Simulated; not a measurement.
# AlGa2: further runs on a relaxed guess, part 3 of 4

This session takes a relaxed cell of AlGa2 and sets out to compute bands, density of states and charges, tighten the relaxation, test it by its phonons and repeat the electronic structure at other levels of theory.

DFT PBE, scalar-relativistic, plane waves, PAW. The steps go on from the part before.

### 6 Phonon dispersion

File input.yaml:

```yaml
crystal:
  lattice:
    - [2.9429561645, 0.0, 0.0]
    - [-1.4714780822, 2.5486748007, 0.0]
    - [0.0, 0.0, 14.3717874484]
  atoms:
    - { symbol: Al, position: [0.0, 0.0, 0.0] }
    - { symbol: Al, position: [0.0, 0.0, 0.5] }
    - { symbol: Ga, position: [0.3333333333, 0.6666666667, 0.842224493] }
    - { symbol: Ga, position: [0.3333333333, 0.6666666667, 0.657775507] }
    - { symbol: Ga, position: [0.6666666667, 0.3333333333, 0.157775507] }
    - { symbol: Ga, position: [0.6666666667, 0.3333333333, 0.342224493] }
basis:
  ecutwfc: 420
kpoints:
  mp_grid: { grid: [12, 12, 4] }
hamiltonian:
  xc: pbe
scf:
  occupations: { method: fermi_dirac, width: 0.15 }
output:
  eigenvalues: true
phonons:
  method: dfpt
  eigenvectors: true
  qmesh: [3, 3, 1]
  temperatures: { t_max: 1000, t_step: 100 }
  qpath:
    path:
      - [[0.0, 0.0, 0.0], [0.5, 0.0, 0.0], [0.33333333, 0.33333333, 0.0], [0.0, 0.0, 0.0], [0.0, 0.0, 0.5], [0.5, 0.0, 0.5], [0.33333333, 0.33333333, 0.5], [0.0, 0.0, 0.5]]
      - [[0.5, 0.0, 0.5], [0.5, 0.0, 0.0]]
      - [[0.33333333, 0.33333333, 0.5], [0.33333333, 0.33333333, 0.0]]
    npoints: 8
```

Launch:

```
$ dft run input.yaml --threads 1 --pin off --max-ram 2560MiB --backend cpu --events-out ev --progress --plain --runs-dir out
```

The log of the run:

```text
Warning: RAYON_NUM_THREADS=1 ignored (pool sized by the plan → 1); use --threads N
band count auto-derived: 36 (N_el = 58.0; filled up to band 29; 35 by the electrons, moments and atoms)
Engine: dft, x86_64-unknown-linux-gnu
Pseudopotentials: kind: paw
Pseudopotential: Al, paw, valence charge 3, recommended cutoff 420 eV (normal), Al.paw
Pseudopotential: Ga, paw, valence charge 13, recommended cutoff 420 eV (normal), Ga.paw
Functional definition: PBE
  parameter kappa = 0.804
  parameter beta = 0.06672455060314922
  exchange = pbe_x(kappa = kappa, mu = beta*pi^2/3)
  correlation = pbe_c(beta = beta)
Crystal: 6 atoms, lattice volume = 107.798 Å³
Basis set: ecut = 420 eV, 2065 PW (Γ), exchange–correlation on 40×40×200 points (8 copies of the dense FFT grid, shifted against one another)
Bands: 36, of which v1, the nominal top of the filled ones, is band 29 counted from 1 (28 counted from 0)
Symmetry: 24 space group operations
k-points: 57 of 576
Non-local potential: Al, projectors of the file, l = 0: 2, l = 1: 2, l = 2: 1
Non-local potential: Ga, projectors of the file, l = 0: 2, l = 1: 2, l = 2: 3, l = 3: 1
PAW form: soft (Blöchl's): semilocal exchange-correlation on the pseudo side does not see the compensation charge
PAW one-centre angular grid: Al, 110 points (default); XC on 64 Gauss nodes
PAW one-centre angular grid: Ga, 590 points (default); XC on 64 Gauss nodes
Initial density: superposition of atomic densities (neutral atoms: chi_scale 0, normalization atom), corrected by the library's trained network
Initial wavefunctions: pseudopotential atomic-orbital guess
Functional: x = pbe(κ = 0.804, μ = 0.2195149727645171), c = pbe(β = 0.06672455060314922)
SCF iter   1: F=—  HF=-16207.093761 eV  |F-HF|=—  |Δ(HF+E_count)|=         —  Δρ=2.20e-3  dr2=6.83e-3  ethr=1.77e-3  ⟨swp⟩=6.3  Hψ=8319  notcnv=0  defer=3
preconditioner: auto → Kerker (q_TF=auto, 2.461 Å⁻¹)  [metal: Δε(μ)=0.127 eV  Ē_g=14.861 eV  σ=0.150 eV  W_gap=0.21  n_scr=10 (ndim 8)  ℏωp=27.2 eV  f_vac=0.000  D(μ)=1.92/eV (n_scr^D=8)]
SCF iter   2: F=—  HF=-16207.090200 eV  |F-HF|=—  |Δ(HF+E_count)|=   3.56e-3  Δρ=1.23e-3  dr2=2.71e-3  ethr=1.18e-5  ⟨swp⟩=2.0  Hψ=3682  notcnv=0  defer=3
SCF iter   3: F=—  HF=-16207.089528 eV  |F-HF|=—  |Δ(HF+E_count)|=   6.72e-4  Δρ=7.11e-4  dr2=9.53e-4  ethr=4.67e-6  ⟨swp⟩=2.0  Hψ=3209  notcnv=0  defer=3
SCF iter   4: F=—  HF=-16207.089279 eV  |F-HF|=—  |Δ(HF+E_count)|=   2.49e-4  Δρ=2.29e-4  dr2=5.44e-5  ethr=1.64e-6  ⟨swp⟩=3.0  Hψ=3897  notcnv=0  defer=3
SCF iter   5: F=—  HF=-16207.089249 eV  |F-HF|=—  |Δ(HF+E_count)|=   2.99e-5  Δρ=5.73e-5  dr2=5.53e-6  ethr=9.39e-8  ⟨swp⟩=2.0  Hψ=3617  notcnv=0  defer=3
SCF iter   6: F=—  HF=-16207.089240 eV  |F-HF|=—  |Δ(HF+E_count)|=   8.94e-6  Δρ=1.54e-5  dr2=5.91e-7  ethr=9.54e-9  ⟨swp⟩=2.3  Hψ=3070  notcnv=0  defer=3
SCF iter   7: F=—  HF=-16207.089240 eV  |F-HF|=—  |Δ(HF+E_count)|=   5.14e-8  Δρ=9.16e-6  dr2=8.63e-8  ethr=1.02e-9  ⟨swp⟩=2.7  Hψ=3436  notcnv=0  defer=3
SCF iter   8: F=—  HF=-16207.089240 eV  |F-HF|=—  |Δ(HF+E_count)|=   2.86e-8  Δρ=3.15e-6  dr2=9.77e-9  ethr=1.49e-10  ⟨swp⟩=2.0  Hψ=3470  notcnv=0  defer=3
SCF iter   9: F=—  HF=-16207.089240 eV  |F-HF|=—  |Δ(HF+E_count)|=   3.57e-9  Δρ=7.71e-7  dr2=5.04e-10  ethr=1.68e-11  ⟨swp⟩=2.0  Hψ=3665  notcnv=0  defer=3
SCF iter  10: F=-16207.089240 eV  HF=-16207.089240 eV  |F-HF|=1.09e-11  |Δ(HF+E_count)|=  2.51e-10  Δρ=4.39e-8  dr2=1.67e-12  ethr=1.00e-12  ⟨swp⟩=5.6  Hψ=11243  notcnv=0
SCF 1 converged in 10 iterations: F = -16207.089240 eV  dr2 = 1.67e-12
phonons: the bands overlap, so this run is a metal and interpolates without the dipole-dipole term. If the crystal is really an insulator or semiconductor, its LO-TO splitting is missing
NSCF: frozen V_eff on 57 k-points
NSCF: frozen V_eff on 164 k-points
DFPT response loops at q = (0, 0, 0) (fractional): preconditioner auto → Kerker (q_TF=auto, 2.461 Å⁻¹) (partly filled bands, converged f_vac=0.000); β = 1.00, the filter's whole step (`scf.mixing.beta` (0.50) is not read by the response loops under this deck's `scf.mixing.preconditioner`; to damp them name `kerker` or `kerker_dos`, under which they read `scf.mixing.beta`, and type it under 1.00, their step now; both keys bind the ground state too); Broyden in place of MSR1
NSCF: frozen V_eff on 624 k-points
DFPT response loops at q = (0, 0.3333333333333333, 0) (fractional): mixed as the last ones told, above
phonons.qmesh, q = [0.0000, 0.3333, 0.0000]: its response loops start from zero, take more passes and end by a threshold: the memory limit or budget leaves too little room for the subspace of the ground state's own states beside the solves, or none could be made (phonons.method)
```

Run time: 38 min. Hardware: 1 thread of AMD EPYC 7R43 (Zen 3), shared host.

It was stopped at the time limit.

### 7 Linear response at Γ

input.yaml: that of step 6 with these lines changed.

```diff
@@ -25,9 +25 @@
   eigenvectors: true
-  qmesh: [3, 3, 1]
-  temperatures: { t_max: 1000, t_step: 100 }
-  qpath:
-    path:
-      - [[0.0, 0.0, 0.0], [0.5, 0.0, 0.0], [0.33333333, 0.33333333, 0.0], [0.0, 0.0, 0.0], [0.0, 0.0, 0.5], [0.5, 0.0, 0.5], [0.33333333, 0.33333333, 0.5], [0.0, 0.0, 0.5]]
-      - [[0.5, 0.0, 0.5], [0.5, 0.0, 0.0]]
-      - [[0.33333333, 0.33333333, 0.5], [0.33333333, 0.33333333, 0.0]]
-    npoints: 8
```

Launch:

```
$ dft run input.yaml --threads 1 --pin off --max-ram 2560MiB --backend cpu --events-out ev --progress --plain --runs-dir out
```

The log of the run:

```text
Warning: RAYON_NUM_THREADS=1 ignored (pool sized by the plan → 1); use --threads N
band count auto-derived: 36 (N_el = 58.0; filled up to band 29; 35 by the electrons, moments and atoms)
[... 9 set-up lines as earlier in the session ...]
Crystal: 6 atoms, lattice volume = 107.798 Å³
Basis set: ecut = 420 eV, 2065 PW (Γ), exchange–correlation on 40×40×200 points (8 copies of the dense FFT grid, shifted against one another)
Bands: 36, of which v1, the nominal top of the filled ones, is band 29 counted from 1 (28 counted from 0)
[... 1 set-up line as earlier in the session ...]
k-points: 164 of 576 (irreducible under 2 space group operations, time reversal used)
[... 8 set-up lines as earlier in the session ...]
SCF iter   1: F=—  HF=-16207.093745 eV  |F-HF|=—  |Δ(HF+E_count)|=         —  Δρ=2.20e-3  dr2=6.82e-3  ethr=1.77e-3  ⟨swp⟩=6.4  Hψ=24025  notcnv=0  defer=3
preconditioner: auto → Kerker (q_TF=auto, 2.461 Å⁻¹)  [metal: Δε(μ)=0.127 eV  Ē_g=14.861 eV  σ=0.150 eV  W_gap=0.21  n_scr=10 (ndim 8)  ℏωp=27.2 eV  f_vac=0.000  D(μ)=1.92/eV (n_scr^D=8)]
SCF iter   2: F=—  HF=-16207.090190 eV  |F-HF|=—  |Δ(HF+E_count)|=   3.55e-3  Δρ=1.23e-3  dr2=2.71e-3  ethr=1.18e-5  ⟨swp⟩=2.0  Hψ=10609  notcnv=0  defer=3
SCF iter   3: F=—  HF=-16207.089520 eV  |F-HF|=—  |Δ(HF+E_count)|=   6.70e-4  Δρ=7.11e-4  dr2=9.52e-4  ethr=4.67e-6  ⟨swp⟩=2.0  Hψ=9186  notcnv=0  defer=3
SCF iter   4: F=—  HF=-16207.089271 eV  |F-HF|=—  |Δ(HF+E_count)|=   2.49e-4  Δρ=2.29e-4  dr2=5.44e-5  ethr=1.64e-6  ⟨swp⟩=3.0  Hψ=11427  notcnv=0  defer=3
SCF iter   5: F=—  HF=-16207.089241 eV  |F-HF|=—  |Δ(HF+E_count)|=   3.00e-5  Δρ=5.72e-5  dr2=5.54e-6  ethr=9.37e-8  ⟨swp⟩=2.0  Hψ=10431  notcnv=0  defer=3
SCF iter   6: F=—  HF=-16207.089240 eV  |F-HF|=—  |Δ(HF+E_count)|=   2.40e-7  Δρ=1.54e-5  dr2=5.90e-7  ethr=9.55e-9  ⟨swp⟩=2.3  Hψ=8936  notcnv=0  defer=3
SCF iter   7: F=—  HF=-16207.089240 eV  |F-HF|=—  |Δ(HF+E_count)|=   5.18e-8  Δρ=9.19e-6  dr2=8.69e-8  ethr=1.02e-9  ⟨swp⟩=2.7  Hψ=9768  notcnv=0  defer=3
SCF iter   8: F=—  HF=-16207.089240 eV  |F-HF|=—  |Δ(HF+E_count)|=   2.88e-8  Δρ=3.17e-6  dr2=9.89e-9  ethr=1.50e-10  ⟨swp⟩=2.0  Hψ=9991  notcnv=0  defer=3
SCF iter   9: F=—  HF=-16207.089240 eV  |F-HF|=—  |Δ(HF+E_count)|=   3.67e-9  Δρ=7.76e-7  dr2=5.13e-10  ethr=1.70e-11  ⟨swp⟩=2.0  Hψ=10572  notcnv=0  defer=3
SCF iter  10: F=-16207.089240 eV  HF=-16207.089240 eV  |F-HF|=1.09e-11  |Δ(HF+E_count)|=  2.49e-10  Δρ=4.41e-8  dr2=1.70e-12  ethr=1.00e-12  ⟨swp⟩=5.3  Hψ=32418  notcnv=0
SCF 1 converged in 10 iterations: F = -16207.089240 eV  dr2 = 1.70e-12
DFPT response loops at Γ: preconditioner auto → Kerker (q_TF=auto, 2.461 Å⁻¹) (partly filled bands, converged f_vac=0.000); β = 1.00, the filter's whole step (`scf.mixing.beta` (0.50) is not read by the response loops under this deck's `scf.mixing.preconditioner`; to damp them name `kerker` or `kerker_dos`, under which they read `scf.mixing.beta`, and type it under 1.00, their step now; both keys bind the ground state too); Broyden in place of MSR1
the response loops of the zone centre start from zero, take more passes and end by a threshold: the memory limit or budget leaves too little room for the subspace of the ground state's own states beside the solves, or none could be made (phonons.method)
SCF converged after 10 iterations
Free energy (F): -16207.089240 eV
Harris-Foulkes:  -16207.089240 eV  (|F-HF|=1.09e-11)
Internal energy: -16206.940219 eV  (E = F + TS)
E sigma→0 (E₀):  -16207.014730 eV
Entropy (-TS):   -0.149022 eV (-24.837 meV/atom)
Fermi energy:    9.204433 eV
--- Per-component energies (eV) ---
  E_band       = -137.814744
  E_kinetic    = 504.571848
  E_local      = -8464.812464  (includes V_loc(G=0)·N_el)
  E_nonlocal   = 1710.318312
  E_hartree    = 4017.714374
  E_xc         = -356.867200
  E_vxc        = -290.572139  (∫ρ·V_xc dr)
  E_paw        = -8878.378536  (= ΣΔE_a)
  E_vpaw       = -1632.748621  (= ΣTr[D̂ρ^β])
  E_aug_tail   = -0.000474  (compensation charges beyond the density's cutoff)
  E_ewald      = -4739.486077
  E_smearing   = -0.149022  (= −TS)
  E_closure    = 0.000000  (closes the sum)
  Σ components = -16207.089240   (vs F -16207.089240, Δ=0.00e0)
--- Band table (eV; the first three rows and the last of 164) ---
  k-point 0: bands = ["-5.8115", "-5.8033", "-5.6596", "-5.6596", "-5.6596", "-5.6596", "-5.6437", "-5.6437", "-5.6437", "-5.6437", "-5.6130", "-5.6072", "-5.5439", "-5.5439", "-5.5434", "-5.5434", "-5.4565", "-5.4565", "-5.4561", "-5.4561", "-1.9392", "-1.3294", "-1.1046", "0.4857", "1.6885", "4.6509", "5.0934", "9.7402", "10.1506", "15.5503", "17.0181", "19.0687", "19.0687", "19.2530", "19.2530", "19.7666"]
  k-point 1: bands = ["-5.8103", "-5.8046", "-5.6596", "-5.6596", "-5.6596", "-5.6596", "-5.6437", "-5.6437", "-5.6437", "-5.6437", "-5.6122", "-5.6081", "-5.5439", "-5.5439", "-5.5435", "-5.5435", "-5.4565", "-5.4565", "-5.4561", "-5.4561", "-1.8951", "-1.5474", "-0.8003", "0.1756", "2.0913", "3.8054", "6.0322", "8.5443", "11.4192", "14.4660", "18.1392", "19.0916", "19.0916", "19.2207", "19.2207", "19.7775"]
  k-point 2: bands = ["-5.8075", "-5.8075", "-5.6596", "-5.6596", "-5.6596", "-5.6596", "-5.6437", "-5.6437", "-5.6437", "-5.6437", "-5.6101", "-5.6101", "-5.5437", "-5.5437", "-5.5437", "-5.5437", "-5.4563", "-5.4563", "-5.4563", "-5.4563", "-1.7632", "-1.7632", "-0.3330", "-0.3330", "2.8778", "2.8778", "7.2455", "7.2455", "12.9310", "12.9310", "19.1516", "19.1516", "19.1516", "19.1516", "19.7594", "19.7594"]
  k-point 163: bands = ["-5.6970", "-5.6970", "-5.6920", "-5.6920", "-5.6677", "-5.6677", "-5.6493", "-5.6493", "-5.6180", "-5.6180", "-5.5718", "-5.5718", "-5.5286", "-5.5286", "-5.5098", "-5.5098", "-5.5095", "-5.5095", "-5.3966", "-5.3966", "2.6069", "2.6069", "3.9895", "3.9895", "7.0026", "7.0026", "8.1403", "8.1403", "8.6225", "8.6225", "9.9969", "9.9969", "10.2086", "10.2086", "11.3590", "11.3590"]
--- Phonons (Γ-DFPT): 4 representative perturbations + reference, on 164 of 576 k-points (Σ response iterations 29) ---
  k mesh reduced under 2 symmetry operations, with k and −k counted as one. Each operation leaves every solved perturbation unchanged. A smaller set is not used because it would not reduce the number of displacements times k-points to solve
  ASR residual: 5.589e-5 → 0.000e0 eV/Å²; symmetrization residual: 4.632e-6 eV/Å²
  ASR residual per site (eV/Å²): 5.38e-5 5.38e-5 5.59e-5 5.59e-5 5.59e-5 5.59e-5
  Γ frequencies (cm⁻¹): 0.00 0.00 0.00 30.38 30.38 45.89 45.89 48.49 48.49 92.12 92.12 95.79 96.13 96.13 112.96 175.96 231.98 251.25
  non-analytic LO–TO correction: not included (Born effective charges unavailable; polar crystals: no LO–TO splitting at Γ)
```

Run time: 9.3 min. Hardware: 1 thread of AMD EPYC 7R43 (Zen 3), shared host; peak memory 2.1 GiB.

Optical levels at the zone centre, without the three acoustic modes (i: imaginary):

```tsv
cm⁻¹	THz	modes
30	0.91	2
46	1.38	2
48	1.45	2
92	2.76	2
96	2.87	1
96	2.88	2
113	3.39	1
176	5.28	1
232	6.95	1
251	7.53	1
```

Displacements in the lowest optical mode (30 cm⁻¹), eigenvector over the root of the mass, scaled so that the longest move is 1. It is one member of a degenerate level, so its direction within the level is arbitrary.

```tsv
atom	x	y	z
Al1	0.01	-1.00	0.00
Al2	-0.01	1.00	0.00
Ga3	0.01	-0.98	0.00
Ga4	-0.01	0.98	0.00
Ga5	0.01	-0.98	0.00
Ga6	-0.01	0.98	0.00
```

Displacements in the highest mode (251 cm⁻¹), eigenvector over the root of the mass, scaled so that the longest move is 1.

```tsv
atom	x	y	z
Al1	0.00	0.00	-1.00
Al2	0.00	0.00	1.00
Ga3	0.00	0.00	0.34
Ga4	0.00	0.00	-0.34
Ga5	0.00	0.00	0.34
Ga6	0.00	0.00	-0.34
```

(Continued in part 4 of 4.)
